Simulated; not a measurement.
**AlGa (singlet): correlated methods under varied settings at distance Al1–Ga2 = 3.667 Å**

Aim: run AlGa (singlet) at one geometry under a spread of methods and options, and see what each costs and gives.

Computed with an electronic-structure code, Gaussian basis. Level: the settings change from run to run.

34 further runs of the same task are left out: 5 for a known fault of the program, 1 for a mislabelled method, 21 that didn't finish, 7 set aside as unsound or not needed.

### Step 1. The geometry

The geometry derives from a PBE0/def2-TZVP stationary point (not a proven minimum). One bond is set to the value named and the two fragments are kept rigid. No spin-orbit coupling is included. The filled d shell of Ga may be among the frozen orbitals whatever the setting's name suggests; the logs give the count.

2 atoms, charge 0, spin multiplicity 1.

Atoms are counted from 1 here; the program's logs count them from 0.

No contacts short enough for the rule that draws bonds.

### Step 2. CISDT/cc-pVDZ

in.yaml reads:

```yaml
crystal:
  periodic: [false, false, false]
  atoms:
    - {symbol: Al, position_ang: [0.000000, 0.000000, 0.000000]}
    - {symbol: Ga, position_ang: [0.000000, 0.000000, 3.667000]}
basis:
  gaussian: {orbitals: cc-pVDZ, point_charges: [{charge: -1.00, position_ang: [2.791, 0.439, 0.620]}]}
correlation: {active_space: {ras: {orbitals: [3, 0, 23], electrons: 6, max_holes: 3, max_particles: 3}, fixed_orbitals: true}}
```

The run is started by

```
$ dft run in.yaml --threads 1 --pin off --events-out ev --progress --plain --max-ram 2393MiB
```

The log of the run:

```text
Functional definition: HF
  name "HF"
  cite "Fock, Z. Phys. 61, 126 (1930) doi:10.1007/BF01340294"
  parent pbe
  exchange = exact_x
  correlation = 0
506 factors; integrals over basis functions are off by at most 7.0e-4 eV
mean field evaluation 1: about -58914.9641 eV, gradient 5.1e0 eV
mean field evaluation 2: about -58914.9692 eV, gradient 5.2e0 eV
mean field evaluation 4: about -58915.3009 eV, gradient 8.0e-1 eV
mean field evaluation 8: about -58915.3226 eV, gradient 3.2e-2 eV
mean field evaluation 16: about -58914.6770 eV, gradient 3.1e0 eV
mean field evaluation 32: about -58915.3070 eV, gradient 3.6e-1 eV
mean field evaluation 64: about -58914.2436 eV, gradient 7.1e-1 eV
mean field -58915.32256524 eV, -2165.0981700325 hartree, gradient 4.0e-6 eV, S^2 0.000000; 8 other end points of the search recorded, 0 dependent functions left out
reference -58915.32256524 eV, -2165.0981700325 hartree; 22, 22 occupied and 23, 23 virtual orbitals, 506 factors
state -58918.31844359 eV, -2165.2082665314 hartree
Total energy: -58918.31844359 eV, -2165.2082665314 hartree
```

Wall time 1.4 s (1 thread of Arm Neoverse V2, shared host).

From the report: 114,702 determinants.

### Step 3. BCCD/cc-pVDZ

in.yaml reads:

```yaml
crystal:
  periodic: [false, false, false]
  atoms:
    - {symbol: Al, position_ang: [0.000000, 0.000000, 0.000000]}
    - {symbol: Ga, position_ang: [0.000000, 0.000000, 3.667000]}
basis:
  gaussian: {orbitals: cc-pVDZ}
magnetization: {spin_polarized: false}
hamiltonian: {xc: {name: r2SCAN}, pseudopotentials: {relativity: scalar}}
correlation: {method: bccd, electrons: outside_noble_gas}
```

Same command.

The log of the run:

```text
Functional definition: r2SCAN
  name "r2SCAN"
  cite "Furness, Kaplan, Ning, Perdew & Sun, J. Phys. Chem. Lett. 11, 8208 (2020) doi:10.1021/acs.jpclett.0c02405"
  cite "Furness, Kaplan, Ning, Perdew & Sun, J. Phys. Chem. Lett. 11, 9248 (2020) doi:10.1021/acs.jpclett.0c03077"
  parent r2scan
  parameter k0 = 0.174
  parameter k1 = 0.065
  parameter a1 = 4.9479
  exchange = r2scan_x(k0 = k0, k1 = k1, a1 = a1)
  correlation = r2scan_c
506 factors; integrals over basis functions are off by at most 7.1e-4 eV
mean field evaluation 1: about -59389.8463 eV, gradient 4.1e0 eV
mean field evaluation 2: about -59389.8416 eV, gradient 4.1e0 eV
mean field evaluation 4: about -59389.8866 eV, gradient 1.2e0 eV
mean field evaluation 8: about -59389.8987 eV, gradient 7.0e-3 eV
mean field evaluation 16: about -59388.9637 eV, gradient 2.7e0 eV
mean field evaluation 32: about -59389.0252 eV, gradient 5.3e-6 eV
mean field evaluation 64: about -59387.5024 eV, gradient 3.8e0 eV
mean field -59389.89867407 eV, -2182.5385203530 hartree, gradient 9.3e-7 eV, S^2 0.000000; 8 other end points of the search recorded, 0 dependent functions left out; unrestricted orbitals would lower it
19 core orbitals not correlated: weight in the atoms' cores, before any rotation towards them, 0.999 or more for the frozen orbitals, at most 0.000 for the correlated occupied ones
reference -59333.68154827 eV, -2180.4725790850 hartree; 3, 3 occupied and 23, 23 virtual orbitals, 506 factors
second order -2.37060862 eV of doubles, -0.13938388 eV of singles
cycle   1  -3.04912345 eV  change   -5.4e-1 eV  update   9.4e-2
cycle   2  -3.35983660 eV  change   -3.1e-1 eV  update   4.4e-2
cycle   3  -3.38574579 eV  change   -2.6e-2 eV  update   1.4e-2
cycle   4  -3.39088582 eV  change   -5.1e-3 eV  update   7.2e-3
cycle   5  -3.39358867 eV  change   -2.7e-3 eV  update   4.4e-3
cycle   6  -3.39255463 eV  change    1.0e-3 eV  update   3.0e-3
cycle   7  -3.39267732 eV  change   -1.2e-4 eV  update   1.5e-3
cycle   8  -3.39349199 eV  change   -8.1e-4 eV  update   5.7e-4
cycle   9  -3.39356720 eV  change   -7.5e-5 eV  update   2.2e-4
cycle  10  -3.39349062 eV  change    7.7e-5 eV  update   7.9e-5
cycle  11  -3.39349309 eV  change   -2.5e-6 eV  update   2.9e-5
cycle  12  -3.39349545 eV  change   -2.4e-6 eV  update   1.0e-5
cycle  13  -3.39349579 eV  change   -3.3e-7 eV  update   3.4e-6
Total energy: -59337.07504405 eV, -2180.5972877549 hartree
Relativity: scalar
```

It took 6.5 s on 1 thread of Arm Neoverse V2, shared host.

From the report: correlation -3.3935 eV; largest double amplitude 0.23.

### Step 4. CASSCF(4,4)/cc-pVDZ

in.yaml reads:

```yaml
crystal:
  periodic: [false, false, false]
  atoms:
    - {symbol: Al, position_ang: [0.000000, 0.000000, 0.000000]}
    - {symbol: Ga, position_ang: [0.000000, 0.000000, 3.667000]}
basis:
  gaussian: {orbitals: cc-pVDZ}
correlation: {active_space: {window: {electrons: 4, orbitals: 4}}}
output: {forces: true}
```

Same command.

The log of the run:

```text
Functional definition: HF
  name "HF"
  cite "Fock, Z. Phys. 61, 126 (1930) doi:10.1007/BF01340294"
  parent pbe
  exchange = exact_x
  correlation = 0
506 factors; integrals over basis functions are off by at most 7.0e-4 eV
mean field evaluation 1: about -58914.0491 eV, gradient 3.3e0 eV
mean field evaluation 2: about -58914.0547 eV, gradient 3.3e0 eV
mean field evaluation 4: about -58914.2117 eV, gradient 1.7e-1 eV
mean field evaluation 8: about -58914.2126 eV, gradient 7.3e-7 eV
mean field evaluation 16: about -58914.0975 eV, gradient 1.5e0 eV
mean field -58914.21260326 eV, -2165.0573796824 hartree, gradient 1.7e-6 eV, S^2 0.000000; 2 other end points of the search recorded, 0 dependent functions left out
reference -58914.21260326 eV, -2165.0573796824 hartree; 22, 22 occupied and 23, 23 virtual orbitals, 506 factors
state -58915.16430579 eV, -2165.0923541051 hartree
the calculation of the forces begins
Total energy: -58915.16430579 eV, -2165.0923541051 hartree
Atom 0 at     0.000000     0.000000     0.000000 Å, force     0.000000     0.000000     0.426772 eV/Å
Atom 1 at     0.000000     0.000000     3.667000 Å, force    -0.000000    -0.000000    -0.426772 eV/Å
Dipole moment:    -0.000000     0.000000     0.016383 e Å
```

Run time: 3 s. Hardware: 1 thread of Arm Neoverse V2, shared host.

From the report: 36 determinants; active occupations 1.95, 1.84, 0.14, 0.07.

### Step 5. BCCD/cc-pVDZ

in.yaml reads:

```yaml
crystal:
  periodic: [false, false, false]
  atoms:
    - {symbol: Al, position_ang: [0.000000, 0.000000, 0.000000]}
    - {symbol: Ga, position_ang: [0.000000, 0.000000, 3.667000]}
basis:
  gaussian: {orbitals: cc-pVDZ, fitting: {mean_field: def2-universal-jkfit}}
magnetization: {spin_polarized: false}
hamiltonian: {xc: {name: B3LYP}, pseudopotentials: {relativity: scalar}}
correlation: {method: bccd, electrons: all, diis_vectors: 12}
```

Launched as before.

The log of the run:

```text
Functional definition: B3LYP
  name "B3LYP"
  cite "Stephens, Devlin, Chabalowski & Frisch, J. Phys. Chem. 98, 11623 (1994) doi:10.1021/j100096a001"
  cite "Becke, Phys. Rev. A 38, 3098 (1988) doi:10.1103/PhysRevA.38.3098"
  cite "Lee, Yang & Parr, Phys. Rev. B 37, 785 (1988) doi:10.1103/PhysRevB.37.785"
  cite "Vosko, Wilk & Nusair, Can. J. Phys. 58, 1200 (1980) doi:10.1139/p80-159"
  parameter a0 = 0.2
  parameter ax = 0.72
  parameter ac = 0.81
  exchange = (1 - a0 - ax)*slater_x + ax*b88_x + a0*exact_x
  correlation = (1 - ac)*vwn_rpa_c + ac*lyp_c
394 factors; integrals over basis functions are off by at most 5.8e-2 eV
mean field evaluation 1: about -59393.4585 eV, gradient 3.4e0 eV
mean field evaluation 2: about -59393.4586 eV, gradient 3.4e0 eV
mean field evaluation 4: about -59393.5059 eV, gradient 8.2e-1 eV
mean field evaluation 8: about -59393.5121 eV, gradient 3.7e-3 eV
mean field evaluation 16: about -59392.6549 eV, gradient 5.4e-2 eV
mean field evaluation 32: about -59393.4316 eV, gradient 9.9e-1 eV
mean field -59393.51214107 eV, -2182.6713128157 hartree, gradient 6.6e-6 eV, S^2 0.000000; 8 other end points of the search recorded, 0 dependent functions left out; unrestricted orbitals would lower it
reference -59333.72884589 eV, -2180.4743172407 hartree; 22, 22 occupied and 23, 23 virtual orbitals, 394 factors
second order -3.26362962 eV of doubles, -0.35308926 eV of singles
cycle   1  -3.97130029 eV  change   -3.7e-1 eV  update   9.8e-2
cycle   2  -4.28182398 eV  change   -3.1e-1 eV  update   4.4e-2
cycle   3  -4.33492365 eV  change   -5.3e-2 eV  update   1.8e-2
cycle   4  -4.34052200 eV  change   -5.6e-3 eV  update   7.5e-3
cycle   5  -4.34297591 eV  change   -2.5e-3 eV  update   4.4e-3
cycle   6  -4.34301700 eV  change   -4.1e-5 eV  update   3.1e-3
cycle   7  -4.34231989 eV  change    7.0e-4 eV  update   1.5e-3
cycle   8  -4.34323152 eV  change   -9.1e-4 eV  update   5.4e-4
cycle   9  -4.34334931 eV  change   -1.2e-4 eV  update   2.1e-4
cycle  10  -4.34322805 eV  change    1.2e-4 eV  update   7.3e-5
cycle  11  -4.34325330 eV  change   -2.5e-5 eV  update   2.6e-5
Total energy: -59338.07209919 eV, -2180.6339288555 hartree
Relativity: scalar
```

Wall time 3.5 s (1 thread of Arm Neoverse V2, shared host).

From the report: correlation -4.3433 eV; largest double amplitude 0.22.

### Step 6. CASSCF(2,8)/cc-pVDZ

in.yaml reads:

```yaml
crystal:
  periodic: [false, false, false]
  atoms:
    - {symbol: Al, position_ang: [0.000000, 0.000000, 0.000000]}
    - {symbol: Ga, position_ang: [0.000000, 0.000000, 3.667000]}
basis:
  gaussian: {orbitals: cc-pVDZ}
correlation: {active_space: {window: {electrons: 2, orbitals: 8}}}
```

Launched as before.

The log of the run:

```text
Functional definition: HF
  name "HF"
  cite "Fock, Z. Phys. 61, 126 (1930) doi:10.1007/BF01340294"
  parent pbe
  exchange = exact_x
  correlation = 0
506 factors; integrals over basis functions are off by at most 7.0e-4 eV
mean field evaluation 1: about -58914.0491 eV, gradient 3.3e0 eV
mean field evaluation 2: about -58914.0547 eV, gradient 3.3e0 eV
mean field evaluation 4: about -58914.2117 eV, gradient 1.7e-1 eV
mean field evaluation 8: about -58914.2126 eV, gradient 7.3e-7 eV
mean field evaluation 16: about -58914.0975 eV, gradient 1.5e0 eV
mean field -58914.21260326 eV, -2165.0573796824 hartree, gradient 1.7e-6 eV, S^2 0.000000; 2 other end points of the search recorded, 0 dependent functions left out
reference -58914.21260326 eV, -2165.0573796824 hartree; 22, 22 occupied and 23, 23 virtual orbitals, 506 factors
state -58914.87858601 eV, -2165.0818540971 hartree
Total energy: -58914.87858601 eV, -2165.0818540971 hartree
```

It took 2.8 s on 1 thread of Arm Neoverse V2, shared host.

From the report: 64 determinants; active occupations 1.81, 0.11, 0.04, 0.03, 0.00, 0.00, 0.00, 0.00.

### Step 7. CASSCF(4,5)/cc-pVDZ

in.yaml reads:

```yaml
crystal:
  periodic: [false, false, false]
  atoms:
    - {symbol: Al, position_ang: [0.000000, 0.000000, 0.000000]}
    - {symbol: Ga, position_ang: [0.000000, 0.000000, 3.667000]}
basis:
  gaussian: {orbitals: cc-pVDZ, point_charges: [{charge: 0.50, position_ang: [4.355, -0.359, -0.773]}]}
correlation: {active_space: {window: {electrons: 4, orbitals: 5}}}
output: {forces: true}
```

Launched as before.

The log of the run:

```text
Functional definition: HF
  name "HF"
  cite "Fock, Z. Phys. 61, 126 (1930) doi:10.1007/BF01340294"
  parent pbe
  exchange = exact_x
  correlation = 0
506 factors; integrals over basis functions are off by at most 7.0e-4 eV
mean field evaluation 1: about -58914.0234 eV, gradient 3.7e0 eV
mean field evaluation 2: about -58914.0292 eV, gradient 3.7e0 eV
mean field evaluation 4: about -58914.2155 eV, gradient 5.1e-1 eV
mean field evaluation 8: about -58914.2195 eV, gradient 1.6e-3 eV
mean field evaluation 16: about -58912.8525 eV, gradient 6.1e0 eV
mean field evaluation 32: about -58910.9606 eV, gradient 4.3e-1 eV
mean field evaluation 64: about -58912.9808 eV, gradient 6.7e-2 eV
mean field evaluation 96: about -58914.2154 eV, gradient 2.8e-1 eV
mean field -58914.21950658 eV, -2165.0576333747 hartree, gradient 2.6e-6 eV, S^2 0.000000; 12 other end points of the search recorded, 0 dependent functions left out
reference -58914.21950658 eV, -2165.0576333747 hartree; 22, 22 occupied and 23, 23 virtual orbitals, 506 factors
state -58915.49132824 eV, -2165.1043719586 hartree
the calculation of the forces begins
Total energy: -58915.49132824 eV, -2165.1043719586 hartree
Atom 0 at     0.000000     0.000000     0.000000 Å, force     0.075744    -0.006244     0.473940 eV/Å
Atom 1 at     0.000000     0.000000     3.667000 Å, force    -0.049047     0.004043    -0.437380 eV/Å
Dipole moment:    -0.172028     0.014181     0.243152 e Å
```

It took 2.2 s on 1 thread of Arm Neoverse V2, shared host.

From the report: 100 determinants; active occupations 1.92, 1.84, 0.14, 0.06, 0.05.

(Part 1 of 2 ends here.)
